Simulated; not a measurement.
**C: a line through an energy map**

One line of a two-coordinate grid on C (P6_3/mmc, No. 194; 4 atoms in the cell): normal strain along z is varied, at amplitude of mode 10 (1264 cm⁻¹) = 0.036 Å.

A COD entry behind a cell of this session may itself be a prediction, so a difference from it is no test against experiment.

Computed with an electronic-structure code (DFT PBE, scalar-relativistic, plane waves, PAW, unless a step's input says otherwise).

38 further runs of the same task are left out: 38 set aside as unsound or not needed.

**1. The system as given**

The structure is hexagonal, space group P6_3/mmc (No. 194). Conventional cell: a = 2.512 Å, b = 2.512 Å, c = 4.180 Å, α = 90.00°, β = 90.00°, γ = 120.00°. C (site symmetry 3m) has 4 C at 1.54 to 1.57 Å as nearest neighbours.

Structure file:

```cif
data_structure
_symmetry_space_group_name_H-M 'P 1'
_symmetry_Int_Tables_number 1
_cell_length_a 2.5116
_cell_length_b 2.5116
_cell_length_c 4.1803
_cell_angle_alpha 90.000
_cell_angle_beta 90.000
_cell_angle_gamma 120.000
_cell_volume 22.84
loop_
_atom_site_label
_atom_site_type_symbol
_atom_site_fract_x
_atom_site_fract_y
_atom_site_fract_z
_atom_site_occupancy
C1 C 0.33333 0.66667 0.06273 1
C2 C 0.66667 0.33333 0.56273 1
C3 C 0.33333 0.66667 0.43727 1
C4 C 0.66667 0.33333 0.93727 1
```

This cell was relaxed beforehand with the same method: volume 5.71 Å³/atom, gap on the mesh 3.36 eV.

**2. The scan**

The energy is mapped over a normal mode and a strain (zone-centre modes of the cell shown) (x along [1 0 0], y along [1 2 0], z along [0 0 1] of the conventional cell).

The axes are (1) amplitude of mode 10 (1264 cm⁻¹), largest displacement in the unstrained cell: 11 values from −0.060 Å; (2) normal strain along z: 7 values from −7.00 %.

Nothing else is relaxed (the pattern is fixed in fractional coordinates). Energies count from the relaxed high-symmetry cell. Points are written as (first, second).

The modes come from a phonon run on the reference cell, made beforehand.

Displacement patterns for an amplitude of 1 (Å):

```
atom     x1     y1      z1
  C1  0.000  0.000   1.000
  C2  0.000  0.000   1.000
  C3  0.000  0.000  -1.000
  C4  0.000  0.000  -1.000
```

**3. The run at (0.036 Å, −7.00 %)**

Input file input.yaml:

```yaml
crystal:
  lattice:
    - [2.5116408682, 0.0, 0.0]
    - [-1.2558204341, 2.175144797, 0.0]
    - [0.0, 0.0, 3.8876742553]
  atoms:
    - { symbol: C, position: [0.3333333333, 0.6666666667, 0.0713432399] }
    - { symbol: C, position: [0.6666666667, 0.3333333333, 0.5713432399] }
    - { symbol: C, position: [0.3333333333, 0.6666666667, 0.4286567601] }
    - { symbol: C, position: [0.6666666667, 0.3333333333, 0.9286567601] }
basis:
  ecutwfc: 520.0
kpoints:
  mp_grid: { grid: [12, 12, 6] }
hamiltonian:
  xc: pbe
  pseudopotentials: { kind: paw, paw: { folder: soft_1 } }
scf:
  occupations: { method: gaussian, width: 0.05 }
output:
  forces: true
  stress: true
  eigenvalues: true
  write_density: true
  write_potential: true
  elf: true
  volumetric_format: npy
```

Command:

```bash
$ dft run input.yaml --threads 1 --pin off --max-ram 2048MiB --backend cpu --events-out ev --progress --plain --runs-dir out
```

The program printed, shortened:

```text
Warning: RAYON_NUM_THREADS=1 ignored (pool sized by the plan → 1); use --threads N
[...]
Pseudopotentials: kind: paw
Pseudopotential: C, paw, valence charge 4, recommended cutoff 420 eV (normal), <dir>
Functional definition: PBE
[...]
Crystal: 4 atoms, lattice volume = 21.239 Å³
Basis set: ecut = 520 eV, 591 PW (Γ), exchange–correlation on 40×40×60 points (8 copies of the dense FFT grid, shifted against one another)
Bands: 12, of which v1, the nominal top of the filled ones, is band 8 counted from 1 (7 counted from 0)
Symmetry: 24 space group operations
Space group: P63/mmc (ITA 194), of the structure as read, at distance tolerance 2.8e-5 Å
k-points: 76 of 864
[...]
SCF iter   1: F=—  HF=-1003.735873 eV  |F-HF|=—  |Δ(HF+E_count)|=         —  Δρ=1.60e-1  dr2=3.83e0  ethr=3.10e-3  ⟨swp⟩=5.6  Hψ=5057  notcnv=0
[...]
SCF iter   6: F=-1002.271539 eV  HF=-1002.271539 eV  |F-HF|=3.86e-9  |Δ(HF+E_count)|=   1.38e-7  Δρ=6.81e-6  dr2=3.87e-9  ethr=6.25e-10  ⟨swp⟩=9.6  Hψ=6538  notcnv=0
[...]
SCF converged after 6 iterations
Free energy (F): -1002.271539 eV
[...]
E sigma→0 (E₀):  -1002.271539 eV
Fermi energy:    16.439034 eV
[...]
--- Forces (eV/Å), atoms counted from 1 ---
  atom   1  C     -0.00000000    -0.00000000    -4.41544149
  atom   2  C      0.00000000     0.00000000    -4.41544149
  atom   3  C      0.00000000    -0.00000000     4.41544149
  atom   4  C      0.00000000     0.00000000     4.41544149
[...]
--- Stress (GPa, compression-positive) ---
       -1.154685      -0.000000       0.000000
        0.000000      -1.154685       0.000000
        0.000000       0.000000     141.988008
  P = ⅓ Tr σ = 46.5595 GPa (465.595 kbar)
--- Band table (eV; the first three rows and the last of 76) ---
  k-point 0: bands = ["-7.8993", "-0.5870", "-0.1954", "10.9068", "10.9068", "13.0561", "15.6588", "15.6588", "18.5472", "18.5472", "22.0784", "23.4277"]
[...]
```

Wall time 4.2 s (1 thread of Arm Neoverse N1, shared host); peak memory 0.28 GiB.

Density in a lattice plane of the grid's cell (edges 2.51 and 3.89 Å, at 0.333 of the third edge), which holds C.

Values in e/Å³, 12 rows by 8 columns:
```
0.75 0.52 0.56 0.93 1.56 1.68 1.71 1.37
0.47 0.28 0.31 0.63 1.37 2.06 1.88 1.09
0.35 0.18 0.22 0.49 1.22 2.04 1.80 0.93
0.47 0.28 0.31 0.63 1.37 2.06 1.88 1.09
0.75 0.52 0.56 0.93 1.56 1.68 1.71 1.37
0.95 0.76 0.80 1.09 1.57 1.72 1.71 1.41
0.75 0.72 0.74 0.80 0.92 1.01 0.98 0.86
0.47 0.55 0.54 0.46 0.40 0.38 0.38 0.40
0.35 0.46 0.44 0.33 0.23 0.19 0.20 0.25
0.47 0.55 0.54 0.46 0.40 0.38 0.38 0.40
0.75 0.72 0.74 0.80 0.92 1.01 0.98 0.86
0.95 0.76 0.80 1.09 1.57 1.72 1.71 1.41
```
Columns run along the first of these edges and rows up along the second, over one cell in 8 and 12 even steps from the bottom left corner. Atoms in the plane (fractional): C at (0.67, 0.57), C at (0.67, 0.93).

ELF in the same plane.

Values, 12 rows by 8 columns:
```
0.66 0.46 0.51 0.69 0.46 0.05 0.14 0.59
0.39 0.17 0.22 0.49 0.62 0.59 0.61 0.60
0.25 0.06 0.10 0.41 0.80 0.92 0.91 0.70
0.39 0.17 0.22 0.49 0.62 0.59 0.61 0.60
0.66 0.46 0.51 0.69 0.46 0.05 0.14 0.59
0.79 0.61 0.66 0.82 0.67 0.24 0.37 0.77
0.66 0.53 0.56 0.69 0.66 0.53 0.56 0.69
0.39 0.43 0.42 0.36 0.30 0.25 0.26 0.31
0.25 0.42 0.39 0.20 0.08 0.05 0.05 0.10
0.39 0.43 0.42 0.36 0.30 0.25 0.26 0.31
0.66 0.53 0.56 0.69 0.66 0.53 0.56 0.69
0.79 0.61 0.66 0.82 0.67 0.24 0.37 0.77
```
Columns run along the first of these edges and rows up along the second, over one cell in 8 and 12 even steps from the bottom left corner. Atoms in the plane (fractional): C at (0.67, 0.57), C at (0.67, 0.93).

Both are smooth fields of the valence electrons: close to the nuclei they are not physical.

Outside the cores ELF peaks at 0.94 on the C–C line, 0.8 Å from C.

On the map this point reads 0.87 eV.

**4. Grid point (0.036 Å, −2.33 %)**

input.yaml, as its differences from that of step 3:

```diff
@@ -4,3 +4,3 @@
     - [-1.2558204341, 2.175144797, 0.0]
-    - [0.0, 0.0, 3.8876742553]
+    - [0.0, 0.0, 4.0828940271]
   atoms:
@@ -23,5 +23 @@
   eigenvalues: true
-  write_density: true
-  write_potential: true
-  elf: true
-  volumetric_format: npy
```

Command:

```bash
$ dft run input.yaml --threads 1 --pin off --max-ram 2048MiB --backend cpu --events-out ev --progress --plain --runs-dir out
```

The program printed, shortened:

```text
Warning: RAYON_NUM_THREADS=1 ignored (pool sized by the plan → 1); use --threads N
[...]
Pseudopotentials: kind: paw
Pseudopotential: C, paw, valence charge 4, recommended cutoff 420 eV (normal), <dir>
Functional definition: PBE
[...]
Crystal: 4 atoms, lattice volume = 22.306 Å³
Basis set: ecut = 520 eV, 603 PW (Γ), exchange–correlation on 40×40×64 points (8 copies of the dense FFT grid, shifted against one another)
Bands: 12, of which v1, the nominal top of the filled ones, is band 8 counted from 1 (7 counted from 0)
Symmetry: 24 space group operations
Space group: P63/mmc (ITA 194), of the structure as read, at distance tolerance 2.8e-5 Å
k-points: 76 of 864
[...]
SCF iter   1: F=—  HF=-1004.062521 eV  |F-HF|=—  |Δ(HF+E_count)|=         —  Δρ=1.44e-1  dr2=3.26e0  ethr=3.10e-3  ⟨swp⟩=5.4  Hψ=4856  notcnv=0
[...]
SCF iter   6: F=-1002.866149 eV  HF=-1002.866149 eV  |F-HF|=9.57e-10  |Δ(HF+E_count)|=   1.35e-7  Δρ=4.69e-6  dr2=2.80e-9  ethr=4.89e-10  ⟨swp⟩=2.4  Hψ=3358  notcnv=0
[...]
SCF converged after 6 iterations
Free energy (F): -1002.866149 eV
[...]
E sigma→0 (E₀):  -1002.866149 eV
Fermi energy:    15.487056 eV
[...]
--- Forces (eV/Å), atoms counted from 1 ---
  atom   1  C     -0.00000000    -0.00000000    -3.18096508
  atom   2  C      0.00000000     0.00000000    -3.18096508
  atom   3  C     -0.00000000    -0.00000000     3.18096508
  atom   4  C      0.00000000     0.00000000     3.18096508
[...]
--- Stress (GPa, compression-positive) ---
       -0.875481      -0.000000       0.000000
       -0.000000      -0.875481       0.000000
        0.000000       0.000000      42.153957
  P = ⅓ Tr σ = 13.4677 GPa (134.677 kbar)
--- Band table (eV; the first three rows and the last of 76) ---
  k-point 0: bands = ["-8.0937", "-1.8437", "-0.4983", "10.7164", "10.7164", "12.2434", "14.6277", "14.6277", "18.1786", "18.1786", "21.2009", "21.8369"]
[...]
```

Run time: 3.4 s. Hardware: 1 thread of Arm Neoverse N1, shared host; peak memory 0.28 GiB.

That is 0.27 eV from the zero.

**5. The run at (0.036 Å, 0.00 %)**

input.yaml, as its differences from that of step 4:

```diff
@@ -4,3 +4,3 @@
     - [-1.2558204341, 2.175144797, 0.0]
-    - [0.0, 0.0, 4.0828940271]
+    - [0.0, 0.0, 4.1802948982]
   atoms:
```

Command:

```bash
$ dft run input.yaml --threads 1 --pin off --max-ram 2048MiB --backend cpu --events-out ev --progress --plain --runs-dir out
```

The program printed, shortened:

```text
Warning: RAYON_NUM_THREADS=1 ignored (pool sized by the plan → 1); use --threads N
[...]
Pseudopotentials: kind: paw
Pseudopotential: C, paw, valence charge 4, recommended cutoff 420 eV (normal), <dir>
Functional definition: PBE
[...]
Crystal: 4 atoms, lattice volume = 22.838 Å³
Basis set: ecut = 520 eV, 627 PW (Γ), exchange–correlation on 40×40×64 points (8 copies of the dense FFT grid, shifted against one another)
Bands: 12, of which v1, the nominal top of the filled ones, is band 8 counted from 1 (7 counted from 0)
Symmetry: 24 space group operations
Space group: P63/mmc (ITA 194), of the structure as read, at distance tolerance 2.8e-5 Å
k-points: 76 of 864
[...]
SCF iter   1: F=—  HF=-1004.034908 eV  |F-HF|=—  |Δ(HF+E_count)|=         —  Δρ=1.37e-1  dr2=3.04e0  ethr=3.10e-3  ⟨swp⟩=5.2  Hψ=4790  notcnv=0
[...]
SCF iter   6: F=-1002.940113 eV  HF=-1002.940113 eV  |F-HF|=1.32e-10  |Δ(HF+E_count)|=   1.43e-7  Δρ=3.97e-6  dr2=2.41e-9  ethr=4.29e-10  ⟨swp⟩=2.3  Hψ=3339  notcnv=0
[...]
SCF converged after 6 iterations
Free energy (F): -1002.940113 eV
[...]
E sigma→0 (E₀):  -1002.940113 eV
Fermi energy:    15.054779 eV
[...]
--- Forces (eV/Å), atoms counted from 1 ---
  atom   1  C     -0.00000000    -0.00000000    -2.85213344
  atom   2  C      0.00000000     0.00000000    -2.85213344
  atom   3  C     -0.00000000    -0.00000000     2.85213344
  atom   4  C     -0.00000000     0.00000000     2.85213344
[...]
--- Stress (GPa, compression-positive) ---
       -0.667290       0.000000       0.000000
       -0.000000      -0.667290       0.000000
        0.000000       0.000000       3.459738
  P = ⅓ Tr σ = 0.7084 GPa (7.084 kbar)
--- Band table (eV; the first three rows and the last of 76) ---
  k-point 0: bands = ["-8.1886", "-2.4102", "-0.6337", "10.6161", "10.6161", "11.8252", "14.1661", "14.1661", "17.9935", "17.9935", "20.0765", "21.7109"]
[...]
```

Run time: 3.5 s. Hardware: 1 thread of Arm Neoverse N1, shared host; peak memory 0.28 GiB.

On the map this point reads 0.20 eV.

**6. Grid point (0.036 Å, 2.33 %)**

input.yaml, as its differences from that of step 5:

```diff
@@ -4,3 +4,3 @@
     - [-1.2558204341, 2.175144797, 0.0]
-    - [0.0, 0.0, 4.1802948982]
+    - [0.0, 0.0, 4.2776957693]
   atoms:
```

Command:

```bash
$ dft run input.yaml --threads 1 --pin off --max-ram 2048MiB --backend cpu --events-out ev --progress --plain --runs-dir out
```

The program printed, shortened:

```text
Warning: RAYON_NUM_THREADS=1 ignored (pool sized by the plan → 1); use --threads N
[...]
Pseudopotentials: kind: paw
Pseudopotential: C, paw, valence charge 4, recommended cutoff 420 eV (normal), <dir>
Functional definition: PBE
[...]
Crystal: 4 atoms, lattice volume = 23.370 Å³
Basis set: ecut = 520 eV, 651 PW (Γ), exchange–correlation on 40×40×64 points (8 copies of the dense FFT grid, shifted against one another)
Bands: 12, of which v1, the nominal top of the filled ones, is band 8 counted from 1 (7 counted from 0)
Symmetry: 24 space group operations
Space group: P63/mmc (ITA 194), of the structure as read, at distance tolerance 2.9e-5 Å
k-points: 76 of 864
[...]
SCF iter   1: F=—  HF=-1003.906101 eV  |F-HF|=—  |Δ(HF+E_count)|=         —  Δρ=1.31e-1  dr2=2.86e0  ethr=3.10e-3  ⟨swp⟩=5.1  Hψ=4772  notcnv=0
[...]
SCF iter   6: F=-1002.895730 eV  HF=-1002.895730 eV  |F-HF|=2.01e-10  |Δ(HF+E_count)|=   1.55e-7  Δρ=2.62e-6  dr2=1.24e-9  ethr=3.86e-10  ⟨swp⟩=2.2  Hψ=3317  notcnv=0
[...]
SCF converged after 6 iterations
Free energy (F): -1002.895730 eV
[...]
E sigma→0 (E₀):  -1002.895730 eV
Fermi energy:    14.647704 eV
[...]
--- Forces (eV/Å), atoms counted from 1 ---
  atom   1  C     -0.00000000    -0.00000000    -2.67516592
  atom   2  C      0.00000000     0.00000000    -2.67516592
  atom   3  C     -0.00000000    -0.00000000     2.67516592
  atom   4  C      0.00000000     0.00000000     2.67516592
[...]
--- Stress (GPa, compression-positive) ---
       -0.406607       0.000000       0.000000
        0.000000      -0.406607       0.000000
        0.000000       0.000000     -29.273436
  P = ⅓ Tr σ = -10.0289 GPa (-100.289 kbar)
--- Band table (eV; the first three rows and the last of 76) ---
  k-point 0: bands = ["-8.2827", "-2.9407", "-0.7609", "10.5132", "10.5132", "11.4018", "13.7357", "13.7357", "17.8074", "17.8074", "18.9572", "21.5806"]
[...]
```

Wall time 3.4 s (1 thread of Arm Neoverse N1, shared host); peak memory 0.28 GiB.

Energy on the map's scale: 0.24 eV.

**7. Grid point (0.036 Å, 7.00 %)**

input.yaml, as its differences from that of step 6:

```diff
@@ -4,3 +4,3 @@
     - [-1.2558204341, 2.175144797, 0.0]
-    - [0.0, 0.0, 4.2776957693]
+    - [0.0, 0.0, 4.4729155411]
   atoms:
```

Command:

```bash
$ dft run input.yaml --threads 1 --pin off --max-ram 2048MiB --backend cpu --events-out ev --progress --plain --runs-dir out
```

The program printed, shortened:

```text
Warning: RAYON_NUM_THREADS=1 ignored (pool sized by the plan → 1); use --threads N
[...]
Pseudopotentials: kind: paw
Pseudopotential: C, paw, valence charge 4, recommended cutoff 420 eV (normal), <dir>
Functional definition: PBE
[...]
Crystal: 4 atoms, lattice volume = 24.436 Å³
Basis set: ecut = 520 eV, 677 PW (Γ), exchange–correlation on 40×40×72 points (8 copies of the dense FFT grid, shifted against one another)
Bands: 12, of which v1, the nominal top of the filled ones, is band 8 counted from 1 (7 counted from 0)
Symmetry: 24 space group operations
Space group: P63/mmc (ITA 194), of the structure as read, at distance tolerance 2.9e-5 Å
k-points: 76 of 864
[...]
SCF iter   1: F=—  HF=-1003.403723 eV  |F-HF|=—  |Δ(HF+E_count)|=         —  Δρ=1.21e-1  dr2=2.58e0  ethr=3.10e-3  ⟨swp⟩=5.0  Hψ=4747  notcnv=0
[...]
SCF iter   6: F=-1002.521177 eV  HF=-1002.521177 eV  |F-HF|=6.40e-11  |Δ(HF+E_count)|=   1.71e-7  Δρ=2.02e-6  dr2=8.18e-10  ethr=4.12e-10  ⟨swp⟩=2.2  Hψ=3306  notcnv=0
[...]
SCF converged after 6 iterations
Free energy (F): -1002.521177 eV
[...]
E sigma→0 (E₀):  -1002.521177 eV
Fermi energy:    13.899355 eV
[...]
--- Forces (eV/Å), atoms counted from 1 ---
  atom   1  C     -0.00000000    -0.00000000    -2.68267110
  atom   2  C      0.00000000     0.00000000    -2.68267110
  atom   3  C     -0.00000000    -0.00000000     2.68267110
  atom   4  C      0.00000000     0.00000000     2.68267110
[...]
--- Stress (GPa, compression-positive) ---
        0.306954      -0.000000       0.000000
        0.000000       0.306954       0.000000
        0.000000       0.000000     -80.372020
  P = ⅓ Tr σ = -26.5860 GPa (-265.860 kbar)
--- Band table (eV; the first three rows and the last of 76) ---
  k-point 0: bands = ["-8.4702", "-3.9073", "-0.9965", "10.3013", "10.3013", "10.5478", "12.9570", "12.9570", "16.7750", "17.4321", "17.4321", "21.3053"]
[...]
```

Wall time 3.6 s (1 thread of Arm Neoverse N1, shared host); peak memory 0.28 GiB.

Energy on the map's scale: 0.62 eV.

**8. What came out**

```
normal strain along z (%)  step  energy (eV)  slope (eV per %)  pressure (GPa)  band gap on the k-mesh (eV)  largest force on an atom (eV/Å)
                    −7.00     3         0.87             −0.20              47                         1.56                             4.42
                    −4.67     –         0.49             −0.13              29                         1.65                             3.69
                    −2.33     4         0.27             −0.06              13                         1.72                             3.18
                     0.00     5         0.20              0.00               1                         1.78                             2.85
                     2.33     6         0.24              0.04             −10                         1.82                             2.67
                     4.67     –         0.39              0.08             −19                         1.86                             2.63
                     7.00     7         0.62              0.11             −27                         1.89                             2.68
```

Energies count from the relaxed high-symmetry cell. Rows without a step come from runs not printed here or follow by symmetry. Slopes come from the forces (and the stress, where the cell changes), not from differences of energies.

The lowest point of the line is at 0.00 %, 0.20 eV from the zero. A fit to energies and slopes at the lowest point and its two neighbours puts the minimum at 0.233 %, with a curvature of about 0.021 eV per %². The well is lopsided: two grid steps out, the energy rises by 0.29 eV towards smaller values and 0.19 eV towards larger ones. The highest point computed, at −7.00 %, lies 0.67 eV above the lowest. This is one cut through a surface in two coordinates; the map's lowest point lies off it. With the other coordinates free, the energies away from the reference would be the same or lower.

These are semilocal Kohn-Sham gaps, which aren't the measured quantity. Such gaps usually fall short of the measured ones.
